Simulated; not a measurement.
# P2W: substituted relatives, part 2 of 2

The structure type of P2W is kept and its elements are changed: P → Bi. Wanted are volume, gap and formation energy of each.

DFT PBEsol, scalar-relativistic, plane waves, PAW.

## Step 5: Relaxing cell and atoms (Bi2W)

input.yaml reads:

```yaml
crystal:
  lattice:
    - [1.6891263785, -6.7136524266, 0.0]
    - [1.6891263785, 6.7136524266, 0.0]
    - [0.0, 0.0, 6.3344007774]
  atoms:
    - { symbol: Bi, position: [0.556434726, 0.443565274, 0.3578495138] }
    - { symbol: Bi, position: [0.443565274, 0.556434726, 0.8578495138] }
    - { symbol: Bi, position: [0.7105968792, 0.2894031208, 0.7216791443] }
    - { symbol: Bi, position: [0.2894031208, 0.7105968792, 0.2216791443] }
    - { symbol: W, position: [0.8944179992, 0.1055820008, 0.5034713419] }
    - { symbol: W, position: [0.1055820008, 0.8944179992, 0.0034713419] }
basis:
  ecutwfc: 420
kpoints:
  mp_grid: { grid: [12, 12, 6] }
hamiltonian:
  xc: pbesol
scf:
  occupations: { method: gaussian, width: 0.1 }
output:
  forces: true
  stress: true
  eigenvalues: true
relax:
  adjacent_minimum: "off"
  f_tol: 0.01
  max_steps: 60
  cell: { stress_tol: 0.1 }
```

Started as:

```bash
> dft run input.yaml --threads 1 --pin off --max-ram 2560MiB --backend cpu --events-out ev --progress --plain --runs-dir out
```

The program printed:

```text
Warning: RAYON_NUM_THREADS=1 ignored (pool sized by the plan → 1); use --threads N
basis.fft_grid_basis auto: the FFT boxes are laid along the combinations [[1, 1, 0], [0, 1, 0], [0, 0, 1]] of the cell's own vectors, 3.378, 6.923 and 6.334 Å long. The dense box has 24×48×45 points. Along the cell's own vectors, as sized, it would have 48×48×45, 2.00 times as many. Of the 4 symmetry operations that the crystal satisfies within crystal.symmetry.tolerance (time reversal apart; of a slab, those that keep its plane) the dense box along the cell's own vectors carries 4, and the one as laid loses 2 of those. basis.fft_grid_basis: typed keeps the cell's own vectors: state it where this run's energies or levels are differenced outside the engine with another run's, or held beside a run that keeps those vectors.
Engine: dft, aarch64-unknown-linux-gnu
Pseudopotentials: kind: paw
Pseudopotential: Bi, paw, valence charge 15, recommended cutoff 420 eV (normal), Bi.paw
Pseudopotential: W, paw, valence charge 14, recommended cutoff 420 eV (normal), W.paw
Functional definition: PBEsol
  exchange = pbesol_x
  correlation = pbesol_c
Crystal: 6 atoms, lattice volume = 143.667 Å³
Basis set: ecut = 420 eV, 2807 PW (Γ), FFT grids on a1+a2, a2, a3, exchange–correlation on 48×96×90 points (8 copies of the dense FFT grid, shifted against one another)
Bands: 53, of which v1, the nominal top of the filled ones, is band 44 counted from 1 (43 counted from 0)
Symmetry: 4 space group operations
Space group: Cmc21 (ITA 36), of the structure as read, at distance tolerance 5.2e-5 Å
k-points: 172 of 864 (time reversal used)
Non-local potential: Bi, projectors of the file, l = 0: 2, l = 1: 2, l = 2: 2, l = 3: 2
Non-local potential: W, projectors of the file, l = 0: 3, l = 1: 2, l = 2: 2, l = 3: 1
PAW form: soft (Blöchl's): semilocal exchange-correlation on the pseudo side does not see the compensation charge
PAW frozen core: Bi, regenerated for the run's functional, and the local potential with it (the file was generated under x = pbe(κ = 0.804, μ = 0.2195149727645171), c = pbe(β = 0.06672455060314922))
PAW frozen core: W, regenerated for the run's functional, and the local potential with it (the file was generated under x = pbe(κ = 0.804, μ = 0.2195149727645171), c = pbe(β = 0.06672455060314922))
PAW one-centre angular grid: Bi, 590 points (default); XC on 64 Gauss nodes
PAW one-centre angular grid: W, 590 points (default); XC on 64 Gauss nodes
Initial density: superposition of atomic densities (neutral atoms: chi_scale 0, normalization atom), corrected by the library's trained network
Initial wavefunctions: pseudopotential atomic-orbital guess
Functional: x = pbesol(κ = 0.804, μ = 0.12345679012345678), c = pbesol(β = 0.046)
SCF iter   1: F=—  HF=-69476.818440 eV  |F-HF|=—  |Δ(HF+E_count)|=         —  Δρ=6.78e-3  dr2=6.68e-2  ethr=1.77e-3  ⟨swp⟩=6.7  Hψ=35910  notcnv=0  defer=2
preconditioner: auto → Kerker (q_TF=auto, 2.514 Å⁻¹)  [metal: Δε(μ)=0.009 eV  Ē_g=16.913 eV  σ=0.100 eV  W_gap=0.05  n_scr=36 (ndim 8)  ℏωp=26.3 eV  f_vac=0.000  D(μ)=1.80/eV (n_scr^D=8)]
SCF iter   2: F=—  HF=-69476.810170 eV  |F-HF|=—  |Δ(HF+E_count)|=   8.27e-3  Δρ=3.55e-3  dr2=2.42e-2  ethr=7.59e-5  ⟨swp⟩=1.1  Hψ=10507  notcnv=0  defer=4
SCF iter   3: F=—  HF=-69476.805839 eV  |F-HF|=—  |Δ(HF+E_count)|=   4.33e-3  Δρ=6.25e-4  dr2=1.78e-3  ethr=2.75e-5  ⟨swp⟩=2.0  Hψ=10327  notcnv=0  defer=4
SCF iter   4: F=—  HF=-69476.805502 eV  |F-HF|=—  |Δ(HF+E_count)|=   3.37e-4  Δρ=2.07e-4  dr2=8.81e-5  ethr=2.02e-6  ⟨swp⟩=2.0  Hψ=10858  notcnv=0  defer=4
SCF iter   5: F=—  HF=-69476.805495 eV  |F-HF|=—  |Δ(HF+E_count)|=   6.88e-6  Δρ=4.97e-5  dr2=6.39e-6  ethr=1.00e-7  ⟨swp⟩=2.0  Hψ=10938  notcnv=0  defer=4
SCF iter   6: F=—  HF=-69476.805494 eV  |F-HF|=—  |Δ(HF+E_count)|=   3.64e-7  Δρ=1.34e-5  dr2=3.70e-7  ethr=7.27e-9  ⟨swp⟩=2.1  Hψ=11592  notcnv=0  defer=4
SCF iter   7: F=-69476.805494 eV  HF=-69476.805494 eV  |F-HF|=9.60e-9  |Δ(HF+E_count)|=   9.33e-9  Δρ=3.35e-6  dr2=2.40e-8  ethr=1.14e-10  ⟨swp⟩=10.3  Hψ=41805  notcnv=0
SCF 1 converged in 7 iterations: F = -69476.805494 eV  dr2 = 2.40e-8
relax step   1: F+E_penalty+E_count = -69476.80549439 eV  Δ(F+E_penalty+E_count) = +0.000e0 eV  max|allowed force component| = 6.219e-2 eV/Å  Δτ_max = 0.0000 Å  P = +0.081 GPa  Ω = 143.667 Å³  (7 SCF iters, dr2 threshold 1.00e-7 eV, accepted)
Crystal: 6 atoms, lattice volume = 143.894 Å³
Basis set: ecut = 420 eV, 2791 PW (Γ), FFT grids on a1+a2, a2, a3, exchange–correlation on 48×96×90 points (8 copies of the dense FFT grid, shifted against one another)
Initial density: handed on by an earlier stage of this run
Initial wavefunctions: those handed on with the density
iter 1 solved again at ethr=1.32e-6 eV; its pass at ethr=3.10e-3 eV (dr2=1.16e-3 eV) is discarded
SCF iter   1: F=—  HF=-69476.805940 eV  |F-HF|=—  |Δ(HF+E_count)|=         —  Δρ=9.09e-4  dr2=1.12e-3  ethr=1.32e-6  ⟨swp⟩=3.2  Hψ=43581  notcnv=0  defer=1
preconditioner: auto → Kerker (q_TF=auto, 2.514 Å⁻¹)  [metal: Δε(μ)=0.015 eV  Ē_g=16.930 eV  σ=0.100 eV  W_gap=0.09  n_scr=36 (ndim 8)  ℏωp=26.3 eV  f_vac=0.000  D(μ)=1.96/eV (n_scr^D=8)]
SCF iter   2: F=—  HF=-69476.805771 eV  |F-HF|=—  |Δ(HF+E_count)|=   1.69e-4  Δρ=5.24e-4  dr2=4.56e-4  ethr=1.28e-6  ⟨swp⟩=1.0  Hψ=9116  notcnv=0
SCF iter   3: F=—  HF=-69476.805666 eV  |F-HF|=—  |Δ(HF+E_count)|=   1.05e-4  Δρ=6.84e-5  dr2=2.42e-5  ethr=5.18e-7  ⟨swp⟩=2.0  Hψ=10979  notcnv=0
SCF iter   4: F=—  HF=-69476.805666 eV  |F-HF|=—  |Δ(HF+E_count)|=   8.57e-8  Δρ=2.23e-5  dr2=1.67e-6  ethr=2.75e-8  ⟨swp⟩=2.0  Hψ=11152  notcnv=0
iter 5 did not close the SCF: its close was put off for the readings that it lacked (scf_convergence_deferred on its scf_iter line)
SCF iter   5: F=-69476.805666 eV  HF=-69476.805666 eV  |F-HF|=7.22e-8  |Δ(HF+E_count)|=   2.62e-7  Δρ=6.36e-6  dr2=1.16e-7  ethr=1.90e-9  ⟨swp⟩=2.0  Hψ=12013  notcnv=0
SCF iter   6: F=-69476.805666 eV  HF=-69476.805666 eV  |F-HF|=6.52e-9  |Δ(HF+E_count)|=   2.58e-8  Δρ=2.31e-6  dr2=1.32e-8  ethr=1.31e-10  ⟨swp⟩=3.0  Hψ=33541  notcnv=0
SCF 2 converged in 6 iterations: F = -69476.805666 eV  dr2 = 1.32e-8
relax step   2: F+E_penalty+E_count = -69476.80566586 eV  Δ(F+E_penalty+E_count) = -1.715e-4 eV  max|allowed force component| = 4.945e-2 eV/Å  Δτ_max = 0.0159 Å  P = -0.147 GPa  Ω = 143.894 Å³  energy of the carried Pulay correction = -5.535e-5 eV  (6 SCF iters, dr2 threshold 2.42e-7 eV, accepted)
Crystal: 6 atoms, lattice volume = 143.758 Å³
Basis set: ecut = 420 eV, 2803 PW (Γ), FFT grids on a1+a2, a2, a3, exchange–correlation on 48×96×90 points (8 copies of the dense FFT grid, shifted against one another)
iter 1 solved again at ethr=2.22e-7 eV; its pass at ethr=3.10e-3 eV (dr2=1.95e-4 eV) is discarded
SCF iter   1: F=—  HF=-69476.806607 eV  |F-HF|=—  |Δ(HF+E_count)|=         —  Δρ=3.36e-4  dr2=1.91e-4  ethr=2.22e-7  ⟨swp⟩=3.0  Hψ=41692  notcnv=0
preconditioner: auto → Kerker (q_TF=auto, 2.514 Å⁻¹)  [metal: Δε(μ)=0.011 eV  Ē_g=16.931 eV  σ=0.100 eV  W_gap=0.06  n_scr=36 (ndim 8)  ℏωp=26.3 eV  f_vac=0.000  D(μ)=1.96/eV (n_scr^D=8)]
SCF iter   2: F=—  HF=-69476.806580 eV  |F-HF|=—  |Δ(HF+E_count)|=   2.63e-5  Δρ=1.94e-4  dr2=7.41e-5  ethr=2.17e-7  ⟨swp⟩=1.0  Hψ=9116  notcnv=0
SCF iter   3: F=—  HF=-69476.806563 eV  |F-HF|=—  |Δ(HF+E_count)|=   1.73e-5  Δρ=2.58e-5  dr2=3.17e-6  ethr=8.42e-8  ⟨swp⟩=2.0  Hψ=11043  notcnv=0
iter 4 did not close the SCF: its close was put off for the readings that it lacked (scf_convergence_deferred on its scf_iter line)
SCF iter   4: F=-69476.806562 eV  HF=-69476.806562 eV  |F-HF|=1.52e-7  |Δ(HF+E_count)|=   7.19e-7  Δρ=8.12e-6  dr2=2.11e-7  ethr=3.61e-9  ⟨swp⟩=2.0  Hψ=11217  notcnv=0
iter 5 did not close the SCF: its close was put off for the readings that it lacked (scf_convergence_deferred on its scf_iter line)
SCF iter   5: F=-69476.806562 eV  HF=-69476.806562 eV  |F-HF|=8.53e-9  |Δ(HF+E_count)|=   2.98e-8  Δρ=1.94e-6  dr2=1.32e-8  ethr=2.39e-10  ⟨swp⟩=2.0  Hψ=11679  notcnv=0
SCF iter   6: F=-69476.806562 eV  HF=-69476.806562 eV  |F-HF|=7.13e-10  |Δ(HF+E_count)|=   2.58e-9  Δρ=7.29e-7  dr2=1.37e-9  ethr=1.50e-11  ⟨swp⟩=1.4  Hψ=27949  notcnv=0
SCF 3 converged in 6 iterations: F = -69476.806562 eV  dr2 = 1.37e-9
relax step   3: F+E_penalty+E_count = -69476.80656239 eV  Δ(F+E_penalty+E_count) = -8.965e-4 eV  max|allowed force component| = 7.662e-3 eV/Å  Δτ_max = 0.0051 Å  P = -0.019 GPa  Ω = 143.758 Å³  energy of the carried Pulay correction = -2.209e-5 eV  (6 SCF iters, dr2 threshold 3.26e-7 eV, accepted)
Initial wavefunctions: pseudopotential atomic-orbital guess (no wavefunctions were taken with the density)
iter 1 solved again at ethr=7.53e-8 eV; its pass at ethr=3.10e-3 eV (dr2=6.63e-5 eV) is discarded
SCF iter   1: F=—  HF=-69476.806577 eV  |F-HF|=—  |Δ(HF+E_count)|=         —  Δρ=4.11e-5  dr2=5.48e-8  ethr=7.53e-8  ⟨swp⟩=3.7  Hψ=62149  notcnv=0
preconditioner: auto → Kerker (q_TF=auto, 2.514 Å⁻¹)  [metal: Δε(μ)=0.010 eV  Ē_g=16.932 eV  σ=0.100 eV  W_gap=0.06  n_scr=36 (ndim 8)  ℏωp=26.3 eV  f_vac=0.000  D(μ)=1.96/eV (n_scr^D=8)]
SCF iter   2: F=—  HF=-69476.806580 eV  |F-HF|=—  |Δ(HF+E_count)|=   2.79e-6  Δρ=2.09e-5  dr2=1.47e-8  ethr=6.23e-11  ⟨swp⟩=3.0  Hψ=17822  notcnv=0
iter 3 did not close the SCF: its close was put off for the readings that it lacked (scf_convergence_deferred on its scf_iter line)
SCF iter   3: F=-69476.806580 eV  HF=-69476.806580 eV  |F-HF|=1.46e-10  |Δ(HF+E_count)|=   6.70e-7  Δρ=2.64e-7  dr2=1.70e-10  ethr=1.67e-11  ⟨swp⟩=1.0  Hψ=9116  notcnv=0
iter 4 did not close the SCF: its close was put off for the readings that it lacked (scf_convergence_deferred on its scf_iter line)
SCF iter   4: F=-69476.806580 eV  HF=-69476.806580 eV  |F-HF|=2.91e-11  |Δ(HF+E_count)|=  2.91e-11  Δρ=1.38e-7  dr2=6.92e-11  ethr=1.00e-12  ⟨swp⟩=1.4  Hψ=9704  notcnv=0
iter 5 did not close the SCF: its close was put off for the readings that it lacked (scf_convergence_deferred on its scf_iter line)
SCF iter   5: F=-69476.806580 eV  HF=-69476.806580 eV  |F-HF|=1.46e-11  |Δ(HF+E_count)|=  1.46e-11  Δρ=5.53e-8  dr2=9.57e-12  ethr=1.00e-12  ⟨swp⟩=1.0  Hψ=9116  notcnv=0
iter 6 did not close the SCF: its close was put off for the readings that it lacked (scf_convergence_deferred on its scf_iter line)
SCF iter   6: F=-69476.806580 eV  HF=-69476.806580 eV  |F-HF|=2.91e-11  |Δ(HF+E_count)|=  2.91e-11  Δρ=2.89e-8  dr2=9.92e-13  ethr=1.00e-12  ⟨swp⟩=1.0  Hψ=9116  notcnv=0
SCF iter   7: F=-69476.806580 eV  HF=-69476.806580 eV  |F-HF|=2.91e-11  |Δ(HF+E_count)|=  4.37e-11  Δρ=5.43e-9  dr2=3.78e-14  ethr=1.00e-12  ⟨swp⟩=2.1  Hψ=23745  notcnv=0
SCF 4 converged in 7 iterations: F = -69476.806580 eV  dr2 = 3.78e-14
relax step   4: F+E_penalty+E_count = -69476.80658049 eV  Δ(F+E_penalty+E_count) = -1.810e-5 eV  max|allowed force component| = 7.648e-3 eV/Å  Δτ_max = 0.0000 Å  P = -0.019 GPa  Ω = 143.758 Å³  stress off target by 4.82e-2 GPa  SCF on the basis re-selected at this cell (its energy is not comparable with the rows above)  (7 SCF iters)
basis re-selected at this cell: Δ(F+E_penalty+E_count) = -1.810e-5 eV, ΔP = -0.000 GPa vs the last step (what re-selecting the basis moved, of the pressure what is left beyond the Pulay correction that the steps carried, after the strain that the cell walked since its last selection, with what the two solves' SCF thresholds leave and, on support functions, any second-order correction that the steps lacked; it is no measure of the basis error at this ecutwfc). This SCF's stress stands 4.82e-2 GPa from its target on what of the cell is left free (relax.cell.stress_tol is 1.00e-1 GPa) and its largest allowed force component is 7.65e-3 eV/Å (relax.f_tol is 1.00e-2 eV/Å): within both
SCF converged after 7 iterations
Free energy (F): -69476.806580 eV
Harris-Foulkes:  -69476.806580 eV  (|F-HF|=2.91e-11)
Internal energy: -69476.796786 eV  (E = F + TS)
E sigma→0 (E₀):  -69476.801683 eV
Entropy (-TS):   -0.009795 eV (-1.632 meV/atom)
Fermi energy:    15.190593 eV
--- Per-component energies (eV) ---
  E_band       = -480.939596
  E_kinetic    = 2119.714473
  E_local      = -6970.283235  (includes V_loc(G=0)·N_el)
  E_nonlocal   = 2259.760341
  E_hartree    = 2286.712024
  E_xc         = -1128.669855
  E_vxc        = -1051.231594  (∫ρ·V_xc dr)
  E_paw        = -58917.690597  (= ΣΔE_a)
  E_vpaw       = -1412.321603  (= ΣTr[D̂ρ^β])
  E_aug_tail   = -0.002017  (compensation charges beyond the density's cutoff)
  E_ewald      = -9127.140513
  E_core_change = 0.802593  (= ΣΔE_core)
  E_smearing   = -0.009795  (= −TS)
  E_closure    = -0.000000  (closes the sum)
  Σ components = -69476.806580   (vs F -69476.806580, Δ=0.00e0)
--- Forces (eV/Å), atoms counted from 1 ---
  atom   1  Bi     0.00000000    -0.00264736    -0.00152635
  atom   2  Bi     0.00000000     0.00264736    -0.00152635
  atom   3  Bi    -0.00000000    -0.00514828     0.00310011
  atom   4  Bi     0.00000000     0.00514828     0.00310011
  atom   5  W      0.00000000     0.00764783    -0.00157367
  atom   6  W     -0.00000000    -0.00764783    -0.00157367
  max |Σ_I F_I| component: 1.77e-7 eV/Å
--- Stress (GPa, compression-positive) ---
        0.025795       0.000000      -0.000000
        0.000000      -0.048151       0.000000
       -0.000000       0.000000      -0.034351
  P = ⅓ Tr σ = -0.0189 GPa (-0.189 kbar)
--- Band table (eV; the first three rows and the last of 172) ---
  k-point 0: bands = ["-58.7079", "-58.7078", "-23.0080", "-23.0079", "-22.9787", "-22.9766", "-22.9222", "-22.9210", "-7.7587", "-7.7546", "-7.6394", "-7.6256", "-7.6160", "-7.6018", "-7.5976", "-7.5799", "-7.5791", "-7.5462", "-7.5431", "-7.5300", "-7.4999", "-7.4755", "-7.4742", "-7.4699", "-7.4572", "-7.4520", "-7.4371", "-7.4179", "1.3867", "3.7121", "4.0242", "4.1062", "8.5886", "9.7343", "10.9274", "11.8204", "12.1492", "13.0647", "13.9413", "14.1601", "14.4754", "14.5954", "14.6566", "15.0078", "15.1871", "15.6107", "16.8055", "18.3833", "18.6064", "18.6274", "18.9401", "19.4146", "20.8853"]
  k-point 1: bands = ["-58.7079", "-58.7078", "-23.0080", "-23.0079", "-22.9785", "-22.9767", "-22.9222", "-22.9211", "-7.7588", "-7.7556", "-7.6389", "-7.6301", "-7.6135", "-7.5970", "-7.5965", "-7.5805", "-7.5790", "-7.5488", "-7.5418", "-7.5322", "-7.4984", "-7.4849", "-7.4761", "-7.4746", "-7.4552", "-7.4382", "-7.4368", "-7.4183", "1.4928", "3.4748", "4.0447", "4.0947", "8.8052", "9.8260", "10.3633", "12.1223", "12.5693", "13.0884", "13.9325", "14.3042", "14.3402", "14.3571", "14.9663", "14.9830", "15.3157", "15.4895", "16.9821", "17.6650", "18.4372", "18.6310", "18.8220", "19.8058", "20.7250"]
  k-point 2: bands = ["-58.7079", "-58.7078", "-23.0080", "-23.0079", "-22.9781", "-22.9770", "-22.9220", "-22.9214", "-7.7590", "-7.7577", "-7.6381", "-7.6354", "-7.6063", "-7.5941", "-7.5922", "-7.5863", "-7.5741", "-7.5557", "-7.5390", "-7.5351", "-7.4982", "-7.4981", "-7.4775", "-7.4767", "-7.4503", "-7.4411", "-7.4222", "-7.4178", "1.8042", "2.9048", "4.0903", "4.1149", "8.9406", "9.6114", "10.6295", "12.6727", "12.8229", "12.9250", "13.9512", "14.1598", "14.1857", "14.4328", "14.9737", "15.2831", "15.3042", "15.4818", "17.0521", "17.2705", "18.5772", "18.6832", "18.6865", "19.6113", "20.2112"]
  k-point 171: bands = ["-58.7079", "-58.7079", "-23.0080", "-23.0080", "-22.9777", "-22.9777", "-22.9215", "-22.9215", "-7.7552", "-7.7552", "-7.6343", "-7.6343", "-7.6092", "-7.6092", "-7.5992", "-7.5992", "-7.5634", "-7.5634", "-7.5359", "-7.5359", "-7.4894", "-7.4894", "-7.4737", "-7.4737", "-7.4472", "-7.4472", "-7.4198", "-7.4198", "2.8064", "2.8064", "3.2833", "3.2833", "10.2880", "10.2880", "11.9719", "11.9719", "12.6232", "12.6232", "13.5533", "13.5533", "14.3833", "14.3833", "14.7870", "14.7870", "15.0274", "15.0274", "16.8571", "16.8571", "18.6587", "18.6587", "18.7844", "18.7844", "20.7081"]
--- Relaxed structure (3 steps of the walk, 3 accepted, 1 SCFs on fresh bases) ---
  F+E_penalty+E_count = -69476.80658049 eV   max|allowed force component| = 7.648e-3 eV/Å   (the final SCF, on the basis selected at the relaxed cell)
  cell:  # Å, volume = 143.7576 Å³
    - [1.6949920750667118, -6.703338811415635, 1.0558605314525242e-18]
    - [1.6949920750667118, 6.703338811415635, -1.0558605314525227e-18]
    - [2.7951712821045203e-33, -9.962153752195327e-19, 6.326185559649995]
  atoms:
    - { symbol: Bi, position: [0.5566679176708917, 0.44333208232910826, 0.3578927087706069] }
    - { symbol: Bi, position: [0.44333208232910826, 0.5566679176708917, 0.857892708770607] }
    - { symbol: Bi, position: [0.7105154506016986, 0.28948454939830137, 0.7220604015017873] }
    - { symbol: Bi, position: [0.28948454939830137, 0.7105154506016986, 0.22206040150178716] }
    - { symbol: W, position: [0.8952157441126691, 0.10478425588733092, 0.5030468897276059] }
    - { symbol: W, position: [0.10478425588733092, 0.8952157441126691, 0.0030468897276059157] }
```

Run time: 9.3 min. Hardware: 1 thread of Arm Neoverse V1, shared host; peak memory 1 GiB.

The steps of the relaxation:

```csv
step,E - E(step 1) (eV/cell),largest force component (eV/Å),pressure (GPa),volume (Å³)
1,0.0000,0.0622,0.08,143.67
2,-0.0002,0.0494,-0.15,143.89
3,-0.0011,0.0077,-0.02,143.76
4,-0.0011,0.0076,-0.02,143.76
```

Step 1 is the start. Step 4 repeats the geometry before it on a plane-wave basis chosen anew for that cell, so its energy need not be comparable with the rows above.

Lengths and angles in the start's conventional setting:

|  | before | after | change |
| --- | --- | --- | --- |
| a (Å) | 3.378 | 3.390 | +0.3 % |
| b (Å) | 13.427 | 13.407 | -0.2 % |
| c (Å) | 6.334 | 6.326 | -0.1 % |
| volume (Å³/atom) | 23.94 | 23.96 | +0.1 % |
| shortest distance (Å) | 2.829 | 2.836 | +0.2 % |
| space group (0.01 Å) | Cmc2_1 | Cmc2_1 | same |

Forces and stress were held to the start's 4 operations: a distortion of lower symmetry was not tested.

## Step 6: Side by side

Lengths are those of the vectors of the cell that was run:

| swap | formula | volume (Å³/atom) | a (Å) | b (Å) | c (Å) | gap (eV) | space group | ΔH_f (eV/atom) |
| --- | --- | --- | --- | --- | --- | --- | --- | --- |
| none | P2W | 14.48 | 5.785 | 5.785 | 4.954 | metal | Cmc2_1 (36) | -0.490 |
| P → Bi | Bi2W | 23.96 | 6.914 | 6.914 | 6.326 | metal | Cmc2_1 (36) | 0.722 |

Lengths are those of the computed cell. Formation energies count from the elements' standard states in the same functional (gases as molecules), at zero temperature and without zero-point motion.

## Step 7: What came out

What follows sums up all 2 parts.

| quantity | value |
| --- | --- |
| P → Bi (Bi2W) | 23.96 Å³/atom, gap none (metal), ΔH_f +0.72 eV/atom |

In words: P → Bi changes the volume per atom by +65.5 %. Both are metals at this level. P2W has the lowest formation energy in this structure (-0.49 eV/atom). Bi2W lies above the elements, so it would not form from them in this structure. A negative value alone does not show stability: other structures and competing compounds were not computed. The runs treat Bi, W without spin-orbit coupling.
